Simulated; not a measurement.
# AlCu3: one candidate of a structure search, part 2 of 2

Where does this trial cell of AlCu3 go when cell and atoms are let free?

DFT PBE, scalar-relativistic, plane waves, PAW. Earlier steps stand in the parts before.

## (4) Coarse relaxation, continued

The end of the coarse run is made exact in the group found at a tolerance of 0.06 Å and reduced to its primitive cell.

Contents of input.yaml:

```yaml
crystal:
  lattice:
    - [0.0, 2.929305184, 2.929305184]
    - [2.929305184, 0.0, 2.929305184]
    - [2.929305184, 2.929305184, 0.0]
  atoms:
    - { symbol: Al, position: [0.0, 0.0, 0.0] }
    - { symbol: Cu, position: [0.25, 0.25, 0.25] }
    - { symbol: Cu, position: [0.75, 0.75, 0.75] }
    - { symbol: Cu, position: [0.5, 0.5, 0.5] }
basis:
  ecutwfc: 420
kpoints:
  mp_grid: { grid: [6, 6, 6] }
hamiltonian:
  xc: pbe
scf:
  occupations: { method: gaussian, width: 0.1 }
  lower_state_search: "off"
output:
  forces: true
  stress: true
  eigenvalues: true
relax:
  adjacent_minimum: "off"
  f_tol: 0.04
  max_steps: 70
  cell: { stress_tol: 0.4 }
```

Command:

```bash
$ dft run input.yaml --threads 1 --pin off --max-ram 2560MiB --backend cpu --events-out ev --progress --plain --runs-dir out
```

Log, shortened:

```text
Warning: RAYON_NUM_THREADS=1 ignored (pool sized by the plan → 1); use --threads N
[...]
Pseudopotentials: kind: paw
Pseudopotential: Al, paw, valence charge 3, recommended cutoff 420 eV (normal), Al.paw
Pseudopotential: Cu, paw, valence charge 19, recommended cutoff 420 eV (normal), Cu.paw
Functional definition: PBE
[...]
Crystal: 4 atoms, lattice volume = 50.272 Å³
[...]
  F+E_penalty+E_count = -20413.69245219 eV   max|allowed force component| = 1.503e-17 eV/Å   (the final SCF, on the basis selected at the relaxed cell)
  cell:  # Å, volume = 50.2717 Å³
    - [0.0, 2.929305184, 2.929305184]
    - [2.929305184, 0.0, 2.929305184]
    - [2.929305184, 2.929305184, 0.0]
  atoms:
    - { symbol: Al, position: [0.0, 0.0, 0.0] }
    - { symbol: Cu, position: [0.25, 0.25, 0.25] }
    - { symbol: Cu, position: [0.7499999999999999, 0.7499999999999999, 0.7499999999999999] }
    - { symbol: Cu, position: [0.5, 0.5, 0.5] }
```

Run time: 8.5 s. Hardware: 1 thread of Intel Xeon at 2.50GHz (Skylake/Cascade Lake), shared host; peak memory 0.35 GiB.

Relaxation path:

| step | energy from step 1 (eV/cell) | largest force component (eV/Å) | pressure (GPa) | volume (Å³) |
| --- | --- | --- | --- | --- |
| 1 | 0.0000 | 0.0000 | -0.22 | 50.27 |
| 2 | 0.0000 | 0.0000 | -0.22 | 50.27 |

Step 1 is the start. Step 2 repeats the geometry before it on a plane-wave basis chosen anew for that cell, so its energy need not be comparable with the rows above.

Lengths and angles in the start's conventional setting:

|  | before | after | change |
| --- | --- | --- | --- |
| a (Å) | 5.859 | 5.859 | 0.0 % |
| b (Å) | 5.859 | 5.859 | 0.0 % |
| c (Å) | 5.859 | 5.859 | 0.0 % |
| volume (Å³/atom) | 12.57 | 12.57 | 0.0 % |
| shortest distance (Å) | 2.537 | 2.537 | 0.0 % |
| space group (0.01 Å) | Fm-3m | Fm-3m | same |

Forces and stress were held to the start's 48 operations: a distortion of lower symmetry was not tested.

## (5) Relaxation on the finer mesh

The end of the coarse run is made exact in the group found at a tolerance of 0.06 Å and reduced to its primitive cell.

Changes to input.yaml since step 4:

```diff
@@ -13,3 +13,3 @@
 kpoints:
-  mp_grid: { grid: [6, 6, 6] }
+  mp_grid: { grid: [14, 14, 14] }
 hamiltonian:
@@ -18,3 +18,2 @@
   occupations: { method: gaussian, width: 0.1 }
-  lower_state_search: "off"
 output:
@@ -23,6 +22,10 @@
   eigenvalues: true
+  write_density: true
+  write_potential: true
+  elf: true
+  volumetric_format: npy
 relax:
   adjacent_minimum: "off"
-  f_tol: 0.04
-  max_steps: 70
-  cell: { stress_tol: 0.4 }
+  f_tol: 0.01
+  max_steps: 80
+  cell: { stress_tol: 0.05 }
```

Command:

```bash
$ dft run input.yaml --threads 1 --pin off --max-ram 2560MiB --backend cpu --events-out ev --progress --plain --runs-dir out
```

Log:

```text
Warning: RAYON_NUM_THREADS=1 ignored (pool sized by the plan → 1); use --threads N
Engine: dft, x86_64-unknown-linux-gnu
Pseudopotentials: kind: paw
Pseudopotential: Al, paw, valence charge 3, recommended cutoff 420 eV (normal), Al.paw
Pseudopotential: Cu, paw, valence charge 19, recommended cutoff 420 eV (normal), Cu.paw
Functional definition: PBE
  parameter kappa = 0.804
  parameter beta = 0.06672455060314922
  exchange = pbe_x(kappa = kappa, mu = beta*pi^2/3)
  correlation = pbe_c(beta = beta)
Crystal: 4 atoms, lattice volume = 50.272 Å³
Basis set: ecut = 420 eV, 941 PW (Γ), exchange–correlation on 60×60×60 points (8 copies of the dense FFT grid, shifted against one another)
Bands: 36, of which v1, the nominal top of the filled ones, is band 30 counted from 1 (29 counted from 0)
Symmetry: 48 space group operations
Space group: Fm-3m (ITA 225), of the structure as read, at distance tolerance 3.7e-5 Å
k-points: 104 of 2744
Non-local potential: Al, projectors of the file, l = 0: 2, l = 1: 2, l = 2: 1
Non-local potential: Cu, projectors of the file, l = 0: 3, l = 1: 2, l = 2: 3, l = 3: 1
PAW form: soft (Blöchl's): semilocal exchange-correlation on the pseudo side does not see the compensation charge
PAW one-centre angular grid: Al, 110 points (default); XC on 64 Gauss nodes
PAW one-centre angular grid: Cu, 590 points (default); XC on 64 Gauss nodes
Initial density: superposition of atomic densities (neutral atoms: chi_scale 0, normalization atom), corrected by the library's trained network
Initial wavefunctions: pseudopotential atomic-orbital guess
Functional: x = pbe(κ = 0.804, μ = 0.2195149727645171), c = pbe(β = 0.06672455060314922)
SCF iter   1: F=—  HF=-20413.703049 eV  |F-HF|=—  |Δ(HF+E_count)|=         —  Δρ=3.82e-3  dr2=5.82e-3  ethr=1.77e-3  ⟨swp⟩=5.2  Hψ=12899  notcnv=0  defer=9
preconditioner: auto → Kerker (q_TF=auto, 2.810 Å⁻¹)  [metal: Δε(μ)=0.013 eV  Ē_g=8.616 eV  σ=0.100 eV  W_gap=0.07  n_scr=14 (ndim 8)  ℏωp=31.4 eV  f_vac=0.000  D(μ)=1.27/eV (n_scr^D=8)]
SCF iter   2: F=—  HF=-20413.702436 eV  |F-HF|=—  |Δ(HF+E_count)|=   6.13e-4  Δρ=8.50e-4  dr2=4.59e-4  ethr=9.69e-6  ⟨swp⟩=2.0  Hψ=6267  notcnv=0  defer=11
SCF iter   3: F=—  HF=-20413.702376 eV  |F-HF|=—  |Δ(HF+E_count)|=   6.04e-5  Δρ=6.75e-4  dr2=3.03e-4  ethr=7.65e-7  ⟨swp⟩=2.7  Hψ=6195  notcnv=0  defer=11
SCF iter   4: F=—  HF=-20413.702336 eV  |F-HF|=—  |Δ(HF+E_count)|=   3.94e-5  Δρ=1.60e-4  dr2=1.11e-5  ethr=5.05e-7  ⟨swp⟩=2.1  Hψ=4711  notcnv=0  defer=11
SCF iter   5: F=—  HF=-20413.702335 eV  |F-HF|=—  |Δ(HF+E_count)|=   1.60e-6  Δρ=3.19e-5  dr2=5.35e-7  ethr=1.85e-8  ⟨swp⟩=2.0  Hψ=6497  notcnv=0  defer=11
SCF iter   6: F=—  HF=-20413.702335 eV  |F-HF|=—  |Δ(HF+E_count)|=   2.29e-7  Δρ=3.47e-5  dr2=4.58e-7  ethr=1.67e-10  ⟨swp⟩=11.0  Hψ=27858  notcnv=0
SCF iter   7: F=-20413.702335 eV  HF=-20413.702335 eV  |F-HF|=8.55e-8  |Δ(HF+E_count)|=   6.20e-8  Δρ=1.28e-5  dr2=5.35e-8  ethr=1.67e-10  ⟨swp⟩=6.2  Hψ=23055  notcnv=0
SCF 1 converged in 7 iterations: F = -20413.702335 eV  dr2 = 5.35e-8
relax step   1: F+E_penalty+E_count = -20413.70233461 eV  Δ(F+E_penalty+E_count) = +0.000e0 eV  max|allowed force component| = 2.429e-17 eV/Å  Δτ_max = 0.0000 Å  P = -0.240 GPa  Ω = 50.272 Å³  (7 SCF iters, dr2 threshold 1.00e-7 eV, accepted)
Crystal: 4 atoms, lattice volume = 50.216 Å³
Initial density: handed on by an earlier stage of this run
Initial wavefunctions: those handed on with the density
iter 1 solved again at ethr=1.07e-7 eV; its pass at ethr=3.10e-3 eV (dr2=6.43e-5 eV) is discarded
SCF iter   1: F=—  HF=-20413.702447 eV  |F-HF|=—  |Δ(HF+E_count)|=         —  Δρ=4.28e-4  dr2=6.66e-5  ethr=1.07e-7  ⟨swp⟩=2.2  Hψ=13633  notcnv=0
preconditioner: auto → Kerker (q_TF=auto, 2.810 Å⁻¹)  [metal: Δε(μ)=0.004 eV  Ē_g=8.602 eV  σ=0.100 eV  W_gap=0.03  n_scr=14 (ndim 8)  ℏωp=31.4 eV  f_vac=0.000  D(μ)=1.29/eV (n_scr^D=14)]
SCF iter   2: F=—  HF=-20413.702431 eV  |F-HF|=—  |Δ(HF+E_count)|=   1.65e-5  Δρ=8.71e-5  dr2=4.69e-6  ethr=1.07e-7  ⟨swp⟩=2.4  Hψ=5215  notcnv=0
SCF iter   3: F=—  HF=-20413.702429 eV  |F-HF|=—  |Δ(HF+E_count)|=   1.88e-6  Δρ=6.62e-5  dr2=2.52e-6  ethr=7.81e-9  ⟨swp⟩=2.7  Hψ=5918  notcnv=0
iter 4 did not close the SCF: its close was put off for the readings that it lacked (scf_convergence_deferred on its scf_iter line)
SCF iter   4: F=-20413.702429 eV  HF=-20413.702429 eV  |F-HF|=1.45e-8  |Δ(HF+E_count)|=   4.22e-7  Δρ=1.72e-5  dr2=1.04e-7  ethr=4.21e-9  ⟨swp⟩=2.4  Hψ=5268  notcnv=0
iter 5 did not close the SCF: its close was put off for the readings that it lacked (scf_convergence_deferred on its scf_iter line)
SCF iter   5: F=-20413.702429 eV  HF=-20413.702429 eV  |F-HF|=4.90e-9  |Δ(HF+E_count)|=   7.48e-8  Δρ=3.67e-6  dr2=9.21e-9  ethr=1.73e-10  ⟨swp⟩=2.0  Hψ=5587  notcnv=0
SCF iter   6: F=-20413.702429 eV  HF=-20413.702429 eV  |F-HF|=4.03e-9  |Δ(HF+E_count)|=  1.24e-10  Δρ=2.74e-6  dr2=2.99e-9  ethr=1.53e-11  ⟨swp⟩=4.7  Hψ=19491  notcnv=0
SCF 2 converged in 6 iterations: F = -20413.702429 eV  dr2 = 2.99e-9
relax step   2: F+E_penalty+E_count = -20413.70242858 eV  Δ(F+E_penalty+E_count) = -9.397e-5 eV  max|allowed force component| = 1.012e-16 eV/Å  Δτ_max = 0.0000 Å  P = -0.096 GPa  Ω = 50.216 Å³  energy of the carried Pulay correction = +3.577e-5 eV  (6 SCF iters, dr2 threshold 1.44e-7 eV, accepted)
Crystal: 4 atoms, lattice volume = 50.180 Å³
iter 1 solved again at ethr=4.87e-8 eV; its pass at ethr=3.10e-3 eV (dr2=2.92e-5 eV) is discarded
SCF iter   1: F=—  HF=-20413.702470 eV  |F-HF|=—  |Δ(HF+E_count)|=         —  Δρ=2.88e-4  dr2=3.02e-5  ethr=4.87e-8  ⟨swp⟩=2.2  Hψ=13548  notcnv=0
preconditioner: auto → Kerker (q_TF=auto, 2.811 Å⁻¹)  [metal: Δε(μ)=0.004 eV  Ē_g=8.608 eV  σ=0.100 eV  W_gap=0.02  n_scr=14 (ndim 8)  ℏωp=31.5 eV  f_vac=0.000  D(μ)=1.29/eV (n_scr^D=14)]
SCF iter   2: F=—  HF=-20413.702467 eV  |F-HF|=—  |Δ(HF+E_count)|=   2.29e-6  Δρ=5.88e-5  dr2=2.22e-6  ethr=4.87e-8  ⟨swp⟩=2.5  Hψ=5273  notcnv=0
SCF iter   3: F=—  HF=-20413.702463 eV  |F-HF|=—  |Δ(HF+E_count)|=   4.18e-6  Δρ=4.48e-5  dr2=1.19e-6  ethr=3.70e-9  ⟨swp⟩=2.4  Hψ=5787  notcnv=0
SCF iter   4: F=—  HF=-20413.702463 eV  |F-HF|=—  |Δ(HF+E_count)|=   2.10e-7  Δρ=1.16e-5  dr2=5.44e-8  ethr=1.99e-9  ⟨swp⟩=2.5  Hψ=5326  notcnv=0
iter 5 did not close the SCF: its close was put off for the readings that it lacked (scf_convergence_deferred on its scf_iter line)
SCF iter   5: F=-20413.702463 eV  HF=-20413.702463 eV  |F-HF|=2.63e-9  |Δ(HF+E_count)|=   2.97e-8  Δρ=2.60e-6  dr2=4.92e-9  ethr=9.07e-11  ⟨swp⟩=2.0  Hψ=5584  notcnv=0
SCF iter   6: F=-20413.702463 eV  HF=-20413.702463 eV  |F-HF|=2.20e-9  |Δ(HF+E_count)|=  1.71e-10  Δρ=2.03e-6  dr2=1.65e-9  ethr=8.20e-12  ⟨swp⟩=4.5  Hψ=19279  notcnv=0
SCF 3 converged in 6 iterations: F = -20413.702463 eV  dr2 = 1.65e-9
relax step   3: F+E_penalty+E_count = -20413.70246308 eV  Δ(F+E_penalty+E_count) = -3.451e-5 eV  max|allowed force component| = 4.799e-17 eV/Å  Δτ_max = 0.0000 Å  P = +0.001 GPa  Ω = 50.180 Å³  energy of the carried Pulay correction = +5.942e-5 eV  (6 SCF iters, dr2 threshold 2.28e-8 eV, accepted)
Initial wavefunctions: pseudopotential atomic-orbital guess (no wavefunctions were taken with the density)
iter 1 solved again at ethr=5.72e-9 eV; its pass at ethr=3.10e-3 eV (dr2=3.43e-6 eV) is discarded
SCF iter   1: F=—  HF=-20413.702404 eV  |F-HF|=—  |Δ(HF+E_count)|=         —  Δρ=4.90e-6  dr2=2.44e-9  ethr=5.72e-9  ⟨swp⟩=3.3  Hψ=23628  notcnv=0
preconditioner: auto → Kerker (q_TF=auto, 2.811 Å⁻¹)  [metal: Δε(μ)=0.005 eV  Ē_g=8.610 eV  σ=0.100 eV  W_gap=0.03  n_scr=14 (ndim 8)  ℏωp=31.5 eV  f_vac=0.000  D(μ)=1.29/eV (n_scr^D=14)]
SCF iter   2: F=—  HF=-20413.702399 eV  |F-HF|=—  |Δ(HF+E_count)|=   5.37e-6  Δρ=4.55e-6  dr2=7.07e-9  ethr=4.06e-12  ⟨swp⟩=2.1  Hψ=6871  notcnv=0
SCF iter   3: F=—  HF=-20413.702399 eV  |F-HF|=—  |Δ(HF+E_count)|=  4.00e-11  Δρ=1.57e-6  dr2=1.00e-9  ethr=4.06e-12  ⟨swp⟩=2.1  Hψ=5422  notcnv=0
SCF iter   4: F=—  HF=-20413.702399 eV  |F-HF|=—  |Δ(HF+E_count)|=  3.24e-10  Δρ=3.41e-7  dr2=7.29e-11  ethr=1.67e-12  ⟨swp⟩=2.0  Hψ=5547  notcnv=0
iter 5 did not close the SCF: its close was put off for the readings that it lacked (scf_convergence_deferred on its scf_iter line)
SCF iter   5: F=-20413.702399 eV  HF=-20413.702399 eV  |F-HF|=2.91e-11  |Δ(HF+E_count)|=  7.28e-12  Δρ=1.82e-7  dr2=2.48e-11  ethr=1.00e-12  ⟨swp⟩=1.0  Hψ=3744  notcnv=0
SCF iter   6: F=-20413.702399 eV  HF=-20413.702399 eV  |F-HF|=1.46e-11  |Δ(HF+E_count)|=  1.09e-11  Δρ=1.15e-7  dr2=7.67e-12  ethr=1.00e-12  ⟨swp⟩=3.9  Hψ=14878  notcnv=0
SCF 4 converged in 6 iterations: F = -20413.702399 eV  dr2 = 7.67e-12
relax step   4: F+E_penalty+E_count = -20413.70239888 eV  Δ(F+E_penalty+E_count) = +6.420e-5 eV  max|allowed force component| = 4.742e-17 eV/Å  Δτ_max = 0.0000 Å  P = +0.002 GPa  Ω = 50.180 Å³  stress off target by 1.75e-3 GPa  SCF on the basis re-selected at this cell (its energy is not comparable with the rows above)  (6 SCF iters)
basis re-selected at this cell: Δ(F+E_penalty+E_count) = +6.420e-5 eV, ΔP = +0.001 GPa vs the last step (what re-selecting the basis moved, of the pressure what is left beyond the Pulay correction that the steps carried, after the strain that the cell walked since its last selection, with what the two solves' SCF thresholds leave and, on support functions, any second-order correction that the steps lacked; it is no measure of the basis error at this ecutwfc). This SCF's stress stands 1.75e-3 GPa from its target on what of the cell is left free (relax.cell.stress_tol is 5.00e-2 GPa) and its largest allowed force component is 4.74e-17 eV/Å (relax.f_tol is 1.00e-2 eV/Å): within both
SCF converged after 6 iterations
Free energy (F): -20413.702399 eV
Harris-Foulkes:  -20413.702399 eV  (|F-HF|=1.46e-11)
Internal energy: -20413.695974 eV  (E = F + TS)
E sigma→0 (E₀):  -20413.699186 eV
Entropy (-TS):   -0.006425 eV (-1.606 meV/atom)
Fermi energy:    14.709889 eV
--- Per-component energies (eV) ---
  E_band       = -1191.862324
  E_kinetic    = 923.373766
  E_local      = -14090.470566  (includes V_loc(G=0)·N_el)
  E_nonlocal   = 1177.099182
  E_hartree    = 6265.701150
  E_xc         = -309.452361
  E_vxc        = -377.095068  (∫ρ·V_xc dr)
  E_paw        = -5454.276893  (= ΣΔE_a)
  E_vpaw       = -1356.173089  (= ΣTr[D̂ρ^β])
  E_aug_tail   = 0.000855  (compensation charges beyond the density's cutoff)
  E_ewald      = -8925.671108
  E_smearing   = -0.006425  (= −TS)
  E_closure    = 0.000000  (closes the sum)
  Σ components = -20413.702399   (vs F -20413.702399, Δ=0.00e0)
--- Forces (eV/Å), atoms counted from 1 ---
  atom   1  Al    -0.00000000    -0.00000000    -0.00000000
  atom   2  Cu    -0.00000000    -0.00000000    -0.00000000
  atom   3  Cu     0.00000000     0.00000000    -0.00000000
  atom   4  Cu     0.00000000    -0.00000000     0.00000000
  max |Σ_I F_I| component: 3.24e-17 eV/Å
--- Stress (GPa, compression-positive) ---
        0.001745       0.000000       0.000000
        0.000000       0.001745       0.000000
        0.000000       0.000000       0.001745
  P = ⅓ Tr σ = 0.0017 GPa (0.017 kbar)
--- Band table (eV; the first three rows and the last of 104) ---
  k-point 0: bands = ["-98.4408", "-98.4390", "-98.1272", "-55.8121", "-55.8121", "-55.8121", "-55.8050", "-55.8050", "-55.8050", "-55.4960", "-55.4960", "-55.4960", "4.3146", "10.1650", "10.1650", "10.2300", "10.2300", "10.2300", "11.0358", "11.0358", "11.0358", "11.9918", "11.9918", "11.9918", "12.1518", "12.1518", "12.2737", "12.2737", "18.3487", "18.3487", "18.3487", "18.6575", "18.6575", "18.6575", "19.4257", "20.8585"]
  k-point 1: bands = ["-98.4408", "-98.4390", "-98.1272", "-55.8121", "-55.8120", "-55.8120", "-55.8051", "-55.8051", "-55.8049", "-55.4960", "-55.4960", "-55.4960", "4.3834", "10.1371", "10.1371", "10.2005", "10.2874", "10.2874", "11.0300", "11.0300", "11.0395", "11.9385", "11.9483", "11.9483", "12.1784", "12.1784", "12.2686", "12.2686", "17.1847", "17.9936", "17.9936", "18.8634", "19.0564", "19.0564", "19.9917", "21.0989"]
  k-point 2: bands = ["-98.4407", "-98.4391", "-98.1272", "-55.8123", "-55.8118", "-55.8118", "-55.8053", "-55.8053", "-55.8047", "-55.4962", "-55.4959", "-55.4959", "4.5890", "10.1139", "10.1198", "10.1198", "10.3890", "10.3890", "11.0142", "11.0142", "11.0265", "11.7982", "11.8557", "11.8557", "12.2152", "12.2152", "12.2606", "12.2606", "15.8360", "17.6113", "17.6113", "18.6804", "19.3918", "19.3918", "20.4557", "20.8627"]
  k-point 103: bands = ["-98.4399", "-98.4398", "-98.1274", "-55.8164", "-55.8134", "-55.8107", "-55.8077", "-55.8021", "-55.8019", "-55.4967", "-55.4960", "-55.4948", "8.2395", "8.9463", "9.3094", "9.6365", "10.8667", "10.8876", "10.9060", "11.0584", "11.1390", "11.2136", "11.5854", "11.7239", "12.1760", "12.2435", "12.3622", "12.3914", "12.5279", "12.7128", "12.7449", "19.2939", "19.3981", "20.8991", "20.9379", "25.5627"]
--- Relaxed structure (3 steps of the walk, 3 accepted, 1 SCFs on fresh bases) ---
  F+E_penalty+E_count = -20413.70239888 eV   max|allowed force component| = 4.742e-17 eV/Å   (the final SCF, on the basis selected at the relaxed cell)
  cell:  # Å, volume = 50.1796 Å³
    - [-9.39459218565124e-35, 2.927515390860715, 2.927515390860715]
    - [2.927515390860715, -3.8215290246716924e-34, 2.927515390860715]
    - [2.927515390860715, 2.927515390860715, 4.6176809048116287e-35]
  atoms:
    - { symbol: Al, position: [-3.6062394444557894e-36, 4.505124053756342e-36, -9.095856165541308e-37] }
    - { symbol: Cu, position: [0.24999999999999997, 0.24999999999999997, 0.24999999999999997] }
    - { symbol: Cu, position: [0.7499999999999999, 0.7499999999999999, 0.7499999999999999] }
    - { symbol: Cu, position: [0.49999999999999994, 0.49999999999999994, 0.49999999999999994] }
```

Wall time 77 s (1 thread of Intel Xeon at 2.50GHz (Skylake/Cascade Lake), shared host); peak memory 0.47 GiB.

Step by step:

| step | energy from step 1 (eV/cell) | largest force component (eV/Å) | pressure (GPa) | volume (Å³) |
| --- | --- | --- | --- | --- |
| 1 | 0.0000 | 0.0000 | -0.24 | 50.27 |
| 2 | -0.0001 | 0.0000 | -0.10 | 50.22 |
| 3 | -0.0001 | 0.0000 | 0.00 | 50.18 |
| 4 | -0.0001 | 0.0000 | 0.00 | 50.18 |

Step 1 is the start. Step 4 repeats the geometry before it on a plane-wave basis chosen anew for that cell, so its energy need not be comparable with the rows above.

Lengths and angles in the start's conventional setting:

|  | before | after | change |
| --- | --- | --- | --- |
| a (Å) | 5.859 | 5.855 | -0.1 % |
| b (Å) | 5.859 | 5.855 | -0.1 % |
| c (Å) | 5.859 | 5.855 | -0.1 % |
| volume (Å³/atom) | 12.57 | 12.54 | -0.2 % |
| shortest distance (Å) | 2.537 | 2.535 | -0.1 % |
| space group (0.01 Å) | Fm-3m | Fm-3m | same |

The run keeps the 48 symmetry operations of the start, so it could not have lowered the symmetry.

Axes a, b and c in the maps are those of this run's conventional cell (a, b, c = 5.855, 5.855, 5.855 Å).

Density in a lattice plane of the grid's cell (edges 5.86 and 5.86 Å, at 0.000 of the third edge), which holds Al and Cu.

Ten even steps from ' ' (0.06 e/Å³) to '@' (60.69 e/Å³):
```
                      --++--                    
                                                
                                                
                                                
                                                
                                                
                                                
                                                
++--                                          --
@@**..                                      ..**
++--                                          --
                                                
                                                
                                                
                                                
                                                
                                                
                                                
                      --++--                    
                    ..**@@**..                  
```
Columns run along the first of these edges and rows up along the second, over one cell in 24 and 20 even steps from the bottom left corner. Atoms in the plane (fractional): Al at (0.00, 0.00), Al at (0.50, 0.50), Cu at (0.00, 0.50), Cu at (0.50, 1.00).

ELF in the same plane.

Values, 12 rows by 12 columns:
```
0.04 0.23 0.52 0.37 0.18 0.22 0.41 0.22 0.18 0.37 0.52 0.23
0.49 0.52 0.43 0.32 0.27 0.18 0.16 0.18 0.27 0.32 0.43 0.52
0.36 0.37 0.32 0.28 0.32 0.37 0.36 0.37 0.32 0.28 0.32 0.37
0.16 0.18 0.27 0.32 0.43 0.52 0.49 0.52 0.43 0.32 0.27 0.18
0.41 0.22 0.18 0.37 0.52 0.23 0.04 0.23 0.52 0.37 0.18 0.22
0.91 0.41 0.16 0.36 0.49 0.04 0.18 0.04 0.49 0.36 0.16 0.41
0.41 0.22 0.18 0.37 0.52 0.23 0.04 0.23 0.52 0.37 0.18 0.22
0.16 0.18 0.27 0.32 0.43 0.52 0.49 0.52 0.43 0.32 0.27 0.18
0.36 0.37 0.32 0.28 0.32 0.37 0.36 0.37 0.32 0.28 0.32 0.37
0.49 0.52 0.43 0.32 0.27 0.18 0.16 0.18 0.27 0.32 0.43 0.52
0.04 0.23 0.52 0.37 0.18 0.22 0.41 0.22 0.18 0.37 0.52 0.23
0.18 0.04 0.49 0.36 0.16 0.41 0.91 0.41 0.16 0.36 0.49 0.04
```
Columns run along the first of these edges and rows up along the second, over one cell in 12 and 12 even steps from the bottom left corner. Atoms in the plane (fractional): Al at (0.00, 0.00), Al at (0.50, 0.50), Cu at (0.00, 0.50), Cu at (0.50, 1.00).

Both are smooth fields of the valence electrons: close to the nuclei they are not physical.

The highest ELF values outside the cores: 0.56 in the shell around Al, 1.0 Å from Al.

## (6) Results

The summary covers parts 1 to 2. Changes of volume or cell count from the first structure of part 1.

| quantity | value |
| --- | --- |
| symmetry at the end (tolerance 0.05 Å) | space group Fm-3m (No. 225) |
| conventional cell | a = 5.855 Å, b = 5.855 Å, c = 5.855 Å, α = 90.00°, β = 90.00°, γ = 90.00° |
| volume | 12.54 Å³/atom |
| energy over the elements | -0.17 eV/atom |
| gap on the mesh | none (metal) |

What this shows: The space group Fm-3m (No. 225) is kept, and the volume per atom shrinks by 30.2 % from the first guess. It lies below the elements, which doesn't yet make it stable: competing phases were not computed in this session. No finished test with a distortion of lower symmetry is shown, so the end may be a saddle point.
